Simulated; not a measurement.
# AlGeH₄ (doublet): correlated methods under varied settings at a displaced geometry (v2)

Aim: run AlGeH₄ (doublet) at one geometry under a spread of methods and options, and see what each costs and gives.

Computed with an electronic-structure code, Gaussian basis. Level: the settings change from run to run.

18 further runs of the same task are left out: 6 that didn't finish, 12 set aside as unsound or not needed.

## Step 1: The system

The geometry is a PBE0/def2-TZVP stationary point (not a proven minimum) with its atoms shifted at random (size 0.100 Å). No spin-orbit coupling is included. The filled d shell of Ge may be among the frozen orbitals whatever the setting's name suggests; the logs give the count.

6 atoms, charge 0, spin multiplicity 2.

Atoms are counted from 1 here; the program's logs count them from 0.

Bond lengths: Ge1–Al2 2.657 Å, Ge1–H3 1.783 Å, Ge1–H4 1.708 Å, Al2–H3 1.708 Å, Al2–H4 1.877 Å, Al2–H5 1.721 Å, Al2–H6 1.555 Å. Angles: Al2–Ge1–H3 39.4°, Al2–Ge1–H4 44.7°, H3–Ge1–H4 84.0°, Ge1–Al2–H3 41.5°, Ge1–Al2–H4 39.8°, Ge1–Al2–H5 118.2°, Ge1–Al2–H6 120.8°, H3–Al2–H4 81.2°, H3–Al2–H5 112.4°, H3–Al2–H6 120.0°, H4–Al2–H5 106.5°, H4–Al2–H6 109.4°, H5–Al2–H6 119.4°, Ge1–H3–Al2 99.1°, Ge1–H4–Al2 95.5°.

Coordinates:

```
Ge    0.0446    0.0005    0.7828
Al   -0.1202    0.0089   -1.8687
H    -1.1696   -0.0235   -0.5220
H     1.1655   -0.0788   -0.5038
H    -0.0636   -1.5006   -2.6927
H     0.0700    1.3251   -2.6737
```

## Step 2: BCCD on UHF/STO-3G

in.yaml

```yaml
crystal:
  periodic: [false, false, false]
  atoms:
    - {symbol: Ge, position_ang: [0.044632, 0.000543, 0.782809]}
    - {symbol: Al, position_ang: [-0.120242, 0.008917, -1.868693]}
    - {symbol: H, position_ang: [-1.169612, -0.023509, -0.522033]}
    - {symbol: H, position_ang: [1.165477, -0.078774, -0.503819]}
    - {symbol: H, position_ang: [-0.063570, -1.500616, -2.692692]}
    - {symbol: H, position_ang: [0.069956, 1.325060, -2.673726]}
basis:
  gaussian: {orbitals: STO-3G}
magnetization: {spin_polarized: true, initial_magnetization: 1}
hamiltonian: {pseudopotentials: {relativity: none}}
correlation: {method: bccd, electrons: all}
```

Run with:

```console
dft run in.yaml --threads 1 --pin off --events-out ev --progress --plain --max-ram 2393MiB
```

Log:

```text
Functional definition: HF
  name "HF"
  cite "Fock, Z. Phys. 61, 126 (1930) doi:10.1007/BF01340294"
  parent pbe
  exchange = exact_x
  correlation = 0
319 factors; integrals over basis functions are off by at most 4.8e-5 eV
mean field evaluation 1: about -62393.6233 eV, gradient 1.0e1 eV
mean field evaluation 2: about -62393.6290 eV, gradient 1.0e1 eV
mean field evaluation 4: about -62394.6597 eV, gradient 7.1e-1 eV
mean field evaluation 8: about -62394.6679 eV, gradient 1.6e-6 eV
mean field evaluation 16: about -62391.4397 eV, gradient 2.1e-1 eV
mean field evaluation 32: about -62391.3187 eV, gradient 2.4e0 eV
mean field -62394.66790333 eV, -2292.9617528224 hartree, gradient 9.9e-6 eV, S^2 0.754802; 1 other end points of the search recorded, 0 dependent functions left out
determinant -62394.66790333 eV, -2292.9617528224 hartree, with singles and doubles -62397.45610754 eV, -2293.0642174375 hartree
determinant -62391.44159698 eV, -2292.8431882509 hartree, with singles and doubles -62394.48499353 eV, -2292.9550310111 hartree
reference -62394.66790333 eV, -2292.9617528224 hartree; 25, 24 occupied and 6, 7 virtual orbitals, 319 factors
second order -2.03823558 eV of doubles, -0.00000000 eV of singles
cycle   1  -2.78788142 eV  change    3.2e-4 eV  update   3.6e-3
cycle   2  -2.78677429 eV  change    1.1e-3 eV  update   6.9e-4
cycle   3  -2.78632970 eV  change    4.4e-4 eV  update   3.9e-4
cycle   4  -2.78605842 eV  change    2.7e-4 eV  update   2.5e-4
cycle   5  -2.78612743 eV  change   -6.9e-5 eV  update   1.1e-4
cycle   6  -2.78620462 eV  change   -7.7e-5 eV  update   4.4e-5
cycle   7  -2.78623237 eV  change   -2.8e-5 eV  update   2.5e-5
Total energy: -62397.45413570 eV, -2293.0641449736 hartree
```

Run time: 2.8 s. Hardware: 1 thread of Arm Neoverse V1, shared host.

From the report: ⟨S²⟩ of the determinant 0.755 (pure doublet: 0.75); correlation -2.7862 eV; largest double amplitude 0.05.

## Step 3: BCCD on ROHF/6-31G*

in.yaml, as its differences from that of step 2:

```diff
@@ -10,5 +10,6 @@
 basis:
-  gaussian: {orbitals: STO-3G}
-magnetization: {spin_polarized: true, initial_magnetization: 1}
-hamiltonian: {pseudopotentials: {relativity: none}}
-correlation: {method: bccd, electrons: all}
+  gaussian: {orbitals: "6-31G*"}
+magnetization: {spin_polarized: false, initial_magnetization: 1}
+correlation: {method: bccd, electrons: outside_noble_gas, diis_vectors: 4}
+scf: {lower_state_search: full}
+output: {forces: true}
```

Same command.

Log, cut to the lines that bear on the results:

```text
Functional definition: HF
  name "HF"
  cite "Fock, Z. Phys. 61, 126 (1930) doi:10.1007/BF01340294"
  parent pbe
[...]
603 factors; integrals over basis functions are off by at most 7.0e-4 eV
[...]
mean field -63109.95793108 eV, -2319.2481765014 hartree, gradient 2.5e-6 eV, S^2 0.750000; 6 other end points of the search recorded, 0 dependent functions left out
determinant -63109.95793108 eV, -2319.2481765014 hartree, with singles and doubles -63114.41668944 eV, -2319.4120328486 hartree
determinant -63107.63704304 eV, -2319.1628854391 hartree, with singles and doubles -63112.27494398 eV, -2319.3333251549 hartree
19 core orbitals not correlated: weight in the atoms' cores, before any rotation towards them, 1.000 or more for the frozen orbitals, at most 0.000 for the correlated occupied ones
reference -63109.95793108 eV, -2319.2481765014 hartree; 6, 5 occupied and 37, 38 virtual orbitals, 603 factors
second order -3.39981789 eV of doubles, -0.05655551 eV of singles
cycle   1  -4.45177105 eV  change   -8.3e-2 eV  update   1.8e-2
[...]
cycle  12  -4.45910301 eV  change   -1.7e-8 eV  update   9.4e-7
[...]
Total energy: -63114.41703409 eV, -2319.4120455145 hartree
Atom 0 at     0.044632     0.000543     0.782809 Å, force    -0.137813     0.018606     0.581540 eV/Å
Atom 1 at    -0.120242     0.008917    -1.868693 Å, force     0.698348    -1.794817    -0.762685 eV/Å
Atom 2 at    -1.169612    -0.023509    -0.522033 Å, force    -0.015124     0.060547     0.097819 eV/Å
Atom 3 at     1.165477    -0.078774    -0.503819 Å, force    -0.311809     0.030800    -0.488679 eV/Å
Atom 4 at    -0.063570    -1.500616    -2.692692 Å, force    -0.152091     1.110588     0.705027 eV/Å
Atom 5 at     0.069956     1.325060    -2.673726 Å, force    -0.081510     0.574276    -0.133022 eV/Å
Dipole moment:    -0.059918     0.077646     0.035468 e Å
```

Run time: 9.5 s. Hardware: 1 thread of Arm Neoverse V1, shared host.

From the report: correlation -4.4591 eV; largest double amplitude 0.03.

## Step 4: HF/cc-pVDZ

in.yaml, as its differences from that of step 3:

```diff
@@ -10,6 +10,6 @@
 basis:
-  gaussian: {orbitals: "6-31G*"}
+  gaussian: {orbitals: cc-pVDZ}
 magnetization: {spin_polarized: false, initial_magnetization: 1}
-correlation: {method: bccd, electrons: outside_noble_gas, diis_vectors: 4}
-scf: {lower_state_search: full}
-output: {forces: true}
+hamiltonian: {xc: hf}
+scf: {lower_state_search: off}
+output: {forces: true, orbitals: {seedname: orbitals}}
```

Launched as before.

Log, cut to the lines that bear on the results:

```text
Functional definition: HF
  name "HF"
  cite "Fock, Z. Phys. 61, 126 (1930) doi:10.1007/BF01340294"
  parent pbe
[...]
681 factors; integrals over basis functions are off by at most 1.2e-3 eV
[...]
mean field -63117.42330165 eV, -2319.5225238095 hartree, gradient 2.6e-6 eV, S^2 0.750000; 0 other end points of the search recorded, 0 dependent functions left out
[...]
reference -63117.42330165 eV, -2319.5225238095 hartree; 25, 24 occupied and 40, 41 virtual orbitals, 681 factors
Total energy: -63117.42330165 eV, -2319.5225238095 hartree
Atom 0 at     0.044632     0.000543     0.782809 Å, force    -0.048758    -0.003540     0.499056 eV/Å
Atom 1 at    -0.120242     0.008917    -1.868693 Å, force     0.683510    -1.801871    -1.045650 eV/Å
Atom 2 at    -1.169612    -0.023509    -0.522033 Å, force     0.118003     0.077484     0.090224 eV/Å
Atom 3 at     1.165477    -0.078774    -0.503819 Å, force    -0.467296     0.050152    -0.313572 eV/Å
Atom 4 at    -0.063570    -1.500616    -2.692692 Å, force    -0.166076     1.277412     0.794580 eV/Å
Atom 5 at     0.069956     1.325060    -2.673726 Å, force    -0.119384     0.400362    -0.024638 eV/Å
Dipole moment:    -0.068097     0.089960     0.109665 e Å
Checks for a lower state left out: stability, starts, cluster_reference, orbital_swaps, neighbouring_geometries, increment
```

Wall time 1.3 s (1 thread of Arm Neoverse V1, shared host).

## Step 5: HF/cc-pVDZ

in.yaml, as its differences from that of step 4:

```diff
@@ -13,3 +13,3 @@
 hamiltonian: {xc: hf}
-scf: {lower_state_search: off}
-output: {forces: true, orbitals: {seedname: orbitals}}
+scf: {lower_state_search: light}
+output: {orbitals: {seedname: orbitals}}
```

Same command.

Log:

```text
Functional definition: HF
  name "HF"
  cite "Fock, Z. Phys. 61, 126 (1930) doi:10.1007/BF01340294"
  parent pbe
  exchange = exact_x
  correlation = 0
681 factors; integrals over basis functions are off by at most 1.2e-3 eV
mean field evaluation 1: about -63116.5374 eV, gradient 1.0e1 eV
mean field evaluation 2: about -63116.5416 eV, gradient 1.0e1 eV
mean field evaluation 4: about -63117.4205 eV, gradient 7.5e-1 eV
mean field evaluation 8: about -63117.4233 eV, gradient 3.6e-4 eV
mean field -63117.42330165 eV, -2319.5225238095 hartree, gradient 1.4e-5 eV, S^2 0.750000; 0 other end points of the search recorded, 0 dependent functions left out
reference -63117.42330165 eV, -2319.5225238095 hartree; 25, 24 occupied and 40, 41 virtual orbitals, 681 factors
Total energy: -63117.42330165 eV, -2319.5225238095 hartree
```

It took 1.5 s on 1 thread of Arm Neoverse V1, shared host.

## Step 6: CCSD(T) on UHF/6-31G

in.yaml, as its differences from that of step 5:

```diff
@@ -10,6 +10,6 @@
 basis:
-  gaussian: {orbitals: cc-pVDZ}
-magnetization: {spin_polarized: false, initial_magnetization: 1}
-hamiltonian: {xc: hf}
-scf: {lower_state_search: light}
-output: {orbitals: {seedname: orbitals}}
+  gaussian: {orbitals: 6-31G}
+magnetization: {spin_polarized: true, initial_magnetization: 1}
+hamiltonian: {pseudopotentials: {relativity: none}}
+correlation: {method: ccsd_t, electrons: valence}
+accuracy: high
```

The command is unchanged.

Log, cut to the lines that bear on the results:

```text
Functional definition: HF
  name "HF"
  cite "Fock, Z. Phys. 61, 126 (1930) doi:10.1007/BF01340294"
  parent pbe
[...]
987 factors; integrals over basis functions are off by at most 4.2e-9 eV
[...]
mean field -63107.61973698 eV, -2319.1622494529 hartree, gradient 2.7e-8 eV, S^2 0.756668; 1 other end points of the search recorded, 0 dependent functions left out
determinant -63107.61973698 eV, -2319.1622494529 hartree, with singles and doubles -63114.70073772 eV, -2319.4224714306 hartree
determinant -63105.32211643 eV, -2319.0778134551 hartree, with singles and doubles -63112.61236367 eV, -2319.3457250999 hartree
14 core orbitals not correlated: weight in the atoms' cores, before any rotation towards them, 1.000 or more for the frozen orbitals, at most 0.000 for the correlated occupied ones
reference -63107.61973698 eV, -2319.1622494529 hartree; 11, 10 occupied and 25, 26 virtual orbitals, 987 factors
second order -6.62184758 eV of doubles, -0.00000000 eV of singles
cycle   1  -7.08038749 eV  change    6.1e-4 eV  update   4.7e-4
[...]
cycle  19  -7.08048657 eV  change   -1.9e-9 eV  update   1.3e-9
perturbative correction -0.10545622 eV, -0.0038754447 hartree
Total energy: -63114.80567977 eV, -2319.4263279798 hartree
```

Wall time 7.5 s (1 thread of Arm Neoverse V1, shared host).

From the report: ⟨S²⟩ of the determinant 0.757 (pure doublet: 0.75); correlation -7.1859 eV; T1 0.011; largest double amplitude 0.04.

## Step 7: CCSD(T) on ROHF/cc-pVDZ

in.yaml, as its differences from that of step 6:

```diff
@@ -10,5 +10,4 @@
 basis:
-  gaussian: {orbitals: 6-31G}
-magnetization: {spin_polarized: true, initial_magnetization: 1}
-hamiltonian: {pseudopotentials: {relativity: none}}
+  gaussian: {orbitals: cc-pVDZ}
+magnetization: {spin_polarized: false, initial_magnetization: 1}
 correlation: {method: ccsd_t, electrons: valence}
```

Same command.

Log, cut to the lines that bear on the results:

```text
Functional definition: HF
  name "HF"
  cite "Fock, Z. Phys. 61, 126 (1930) doi:10.1007/BF01340294"
  parent pbe
[...]
1460 factors; integrals over basis functions are off by at most 4.4e-9 eV
[...]
mean field -63117.42341862 eV, -2319.5225281081 hartree, gradient 2.8e-8 eV, S^2 0.750000; 1 other end points of the search recorded, 0 dependent functions left out
[...]
determinant -63117.42341862 eV, -2319.5225281081 hartree, with singles and doubles -63123.38126727 eV, -2319.7414750076 hartree
determinant -63115.10986926 eV, -2319.4375067372 hartree, with singles and doubles -63121.23991452 eV, -2319.6627817455 hartree
14 core orbitals not correlated: weight in the atoms' cores, before any rotation towards them, 1.000 or more for the frozen orbitals, at most 0.000 for the correlated occupied ones
reference -63117.42341862 eV, -2319.5225281081 hartree; 11, 10 occupied and 40, 41 virtual orbitals, 1460 factors
second order -4.76827178 eV of doubles, -0.05860463 eV of singles
cycle   1  -5.95774622 eV  change    1.0e-4 eV  update   3.0e-4
[...]
cycle  19  -5.95774852 eV  change  -6.3e-10 eV  update   1.2e-9
perturbative correction -0.16432308 eV, -0.0060387618 hartree
Total energy: -63123.54549022 eV, -2319.7475100897 hartree
```

It took 21 s on 1 thread of Arm Neoverse V1, shared host; peak memory 0.35 GiB.

From the report: correlation -6.1221 eV; T1 0.013; largest double amplitude 0.04.

## Step 8: CCSD on ROHF/6-31G

in.yaml, as its differences from that of step 7:

```diff
@@ -10,5 +10,4 @@
 basis:
-  gaussian: {orbitals: cc-pVDZ}
+  gaussian: {orbitals: 6-31G}
 magnetization: {spin_polarized: false, initial_magnetization: 1}
-correlation: {method: ccsd_t, electrons: valence}
-accuracy: high
+correlation: {method: ccsd, electrons: all}
```

The command is unchanged.

Log, cut to the lines that bear on the results:

```text
Functional definition: HF
  name "HF"
  cite "Fock, Z. Phys. 61, 126 (1930) doi:10.1007/BF01340294"
  parent pbe
[...]
516 factors; integrals over basis functions are off by at most 3.4e-4 eV
[...]
mean field -63107.57892057 eV, -2319.1607494777 hartree, gradient 9.0e-7 eV, S^2 0.750000; 1 other end points of the search recorded, 0 dependent functions left out
determinant -63107.57892057 eV, -2319.1607494777 hartree, with singles and doubles -63116.00382399 eV, -2319.4703589676 hartree
determinant -63105.26447985 eV, -2319.0756953498 hartree, with singles and doubles -63113.91149744 eV, -2319.3934673853 hartree
reference -63107.57892057 eV, -2319.1607494777 hartree; 25, 24 occupied and 25, 26 virtual orbitals, 516 factors
second order -8.17512262 eV of doubles, -0.02492777 eV of singles
cycle   1  -8.42420480 eV  change    7.0e-4 eV  update   4.8e-4
[...]
cycle   4  -8.42424473 eV  change    3.7e-5 eV  update   4.7e-5
Total energy: -63116.00316531 eV, -2319.4703347615 hartree
```

It took 12 s on 1 thread of Arm Neoverse V1, shared host; peak memory 0.26 GiB.

From the report: correlation -8.4242 eV; T1 0.008; largest double amplitude 0.04.

## Step 9: CCSD(T) on UHF/cc-pVDZ

in.yaml, as its differences from that of step 8:

```diff
@@ -10,4 +10,6 @@
 basis:
-  gaussian: {orbitals: 6-31G}
-magnetization: {spin_polarized: false, initial_magnetization: 1}
-correlation: {method: ccsd, electrons: all}
+  gaussian: {orbitals: cc-pVDZ, point_charges: [{charge: 1.00, position_ang: [3.862, 0.964, -0.107]}]}
+magnetization: {spin_polarized: true, initial_magnetization: 1}
+correlation: {method: ccsd_t, electrons: outside_noble_gas}
+accuracy: high
+output: {forces: true}
```

Same command.

Log, cut to the lines that bear on the results:

```text
Functional definition: HF
  name "HF"
  cite "Fock, Z. Phys. 61, 126 (1930) doi:10.1007/BF01340294"
  parent pbe
[...]
1460 factors; integrals over basis functions are off by at most 4.4e-9 eV
[...]
mean field -63117.56633909 eV, -2319.5277803387 hartree, gradient 3.4e-8 eV, S^2 0.765780; 1 other end points of the search recorded, 0 dependent functions left out
determinant -63117.56633909 eV, -2319.5277803387 hartree, with singles and doubles -63122.95521548 eV, -2319.7258178931 hartree
determinant -63115.34691738 eV, -2319.4462180950 hartree, with singles and doubles -63120.89830040 eV, -2319.6502276582 hartree
19 core orbitals not correlated: weight in the atoms' cores, before any rotation towards them, 1.000 or more for the frozen orbitals, at most 0.000 for the correlated occupied ones
reference -63117.56633909 eV, -2319.5277803387 hartree; 6, 5 occupied and 40, 41 virtual orbitals, 1460 factors
second order -4.22578691 eV of doubles, -0.00000000 eV of singles
cycle   1  -5.38888098 eV  change   -4.6e-6 eV  update   4.1e-4
[...]
cycle  20  -5.38892010 eV  change  -4.0e-11 eV  update   1.1e-9
perturbative correction -0.13308193 eV, -0.0048906706 hartree
[...]
Total energy: -63123.08834112 eV, -2319.7307101700 hartree
Atom 0 at     0.044632     0.000543     0.782809 Å, force    -0.495649     0.004109     0.813576 eV/Å
Atom 1 at    -0.120242     0.008917    -1.868693 Å, force     0.259009    -1.850793    -1.483305 eV/Å
Atom 2 at    -1.169612    -0.023509    -0.522033 Å, force     0.365690     0.097670     0.365009 eV/Å
Atom 3 at     1.165477    -0.078774    -0.503819 Å, force     0.014027     0.073258    -0.540320 eV/Å
Atom 4 at    -0.063570    -1.500616    -2.692692 Å, force    -0.076014     1.221859     0.827852 eV/Å
Atom 5 at     0.069956     1.325060    -2.673726 Å, force     0.055130     0.476651     0.045197 eV/Å
Dipole moment:    -0.433772    -0.010035     0.066945 e Å
```

Run time: 29 s. Hardware: 1 thread of Arm Neoverse V1, shared host; peak memory 0.41 GiB.

From the report: ⟨S²⟩ of the determinant 0.766 (pure doublet: 0.75); correlation -5.5220 eV; T1 0.016; largest double amplitude 0.03.

## Step 10: CCSD(T)/cc-pVDZ

in.yaml, as its differences from that of step 9:

```diff
@@ -10,6 +10,8 @@
 basis:
-  gaussian: {orbitals: cc-pVDZ, point_charges: [{charge: 1.00, position_ang: [3.862, 0.964, -0.107]}]}
+  gaussian: {orbitals: cc-pVDZ}
 magnetization: {spin_polarized: true, initial_magnetization: 1}
+hamiltonian: {xc: {name: r2SCAN}}
 correlation: {method: ccsd_t, electrons: outside_noble_gas}
 accuracy: high
+scf: {lower_state_search: full}
 output: {forces: true}
```

Same command.

Log, cut to the lines that bear on the results:

```text
Functional definition: r2SCAN
  name "r2SCAN"
  cite "Furness, Kaplan, Ning, Perdew & Sun, J. Phys. Chem. Lett. 11, 8208 (2020) doi:10.1021/acs.jpclett.0c02405"
  cite "Furness, Kaplan, Ning, Perdew & Sun, J. Phys. Chem. Lett. 11, 9248 (2020) doi:10.1021/acs.jpclett.0c03077"
  parent r2scan
[...]
1460 factors; integrals over basis functions are off by at most 4.4e-9 eV
[...]
mean field -63176.64813947 eV, -2321.6989964553 hartree, gradient 9.0e-8 eV, S^2 0.756032; 3 other end points of the search recorded, 0 dependent functions left out
19 core orbitals not correlated: weight in the atoms' cores, before any rotation towards them, 0.999 or more for the frozen orbitals, at most 0.000 for the correlated occupied ones
reference -63116.92924716 eV, -2319.5043676419 hartree; 6, 5 occupied and 40, 41 virtual orbitals, 1460 factors
second order -4.48535816 eV of doubles, -0.25437799 eV of singles
cycle   1  -5.43636624 eV  change   -7.0e-1 eV  update   6.6e-2
[...]
cycle  24  -5.71262336 eV  change   2.2e-10 eV  update  8.6e-10
perturbative correction -0.15131422 eV, -0.0055606951 hartree
[...]
Total energy: -63122.79318474 eV, -2319.7198633733 hartree
Atom 0 at     0.044632     0.000543     0.782809 Å, force    -0.136327     0.010266     0.522375 eV/Å
Atom 1 at    -0.120242     0.008917    -1.868693 Å, force     0.705644    -1.707323    -0.910283 eV/Å
Atom 2 at    -1.169612    -0.023509    -0.522033 Å, force     0.108434     0.055694     0.156317 eV/Å
Atom 3 at     1.165477    -0.078774    -0.503819 Å, force    -0.422921     0.035300    -0.414627 eV/Å
Atom 4 at    -0.063570    -1.500616    -2.692692 Å, force    -0.155869     1.155957     0.722619 eV/Å
Atom 5 at     0.069956     1.325060    -2.673726 Å, force    -0.098960     0.450105    -0.076400 eV/Å
Dipole moment:    -0.062919     0.075989     0.121326 e Å
```

It took 1.7 min on 1 thread of Arm Neoverse V1, shared host; peak memory 0.44 GiB.

From the report: ⟨S²⟩ of the determinant 0.756 (pure doublet: 0.75); correlation -5.8639 eV; T1 0.020; largest double amplitude 0.04. The orbitals are Kohn-Sham ones, so correlation energy and T1 don't compare with those on Hartree-Fock orbitals.

## Step 11: The runs in one table

Where basis and cores are those of an earlier UCCSDT(Q)/cc-pVDZ run (-63123.0759 eV), and the state is the same kind, the miss against it is given.

```
                                         level         correlated  functions  energy (eV)  from UCCSDT(Q) (meV)     time
                            BCCD on UHF/STO-3G                all         31  -62397.4541                          2.8 s
                           BCCD on ROHF/6-31G*  outside noble gas         62  -63114.4170                          9.5 s
                                    HF/cc-pVDZ                            65  -63117.4233                5652.6    1.3 s
                                    HF/cc-pVDZ                            65  -63117.4233                5652.6    1.5 s
                          CCSD(T) on UHF/6-31G            valence         50  -63114.8057                          7.5 s
                       CCSD(T) on ROHF/cc-pVDZ            valence         65  -63123.5455                           21 s
                            CCSD on ROHF/6-31G                all         50  -63116.0032                           12 s
CCSD(T) on UHF/cc-pVDZ (beside a point charge)  outside noble gas         65  -63123.0883                           29 s
          CCSD(T)/cc-pVDZ (on r2SCAN orbitals)  outside noble gas         65  -63122.7932                 282.7  1.7 min
```

## Step 12: Summary of results

| quantity | value |
| --- | --- |
| runs | 9 |
| quickest | HF/cc-pVDZ, 1.3 s |
| slowest | CCSD(T)/cc-pVDZ (on r2SCAN orbitals), 1.7 min |

In words: Total energies in different bases, with other cores or another treatment of relativity can't be set against each other. CCSD(T)/cc-pVDZ (on r2SCAN orbitals) took 78 times as long as HF/cc-pVDZ; the jobs differ in more than the method. Hartree-Fock, CASSCF and CASCI lack dynamic correlation by design. Cores frozen from Kohn-Sham orbitals shift the total energy.
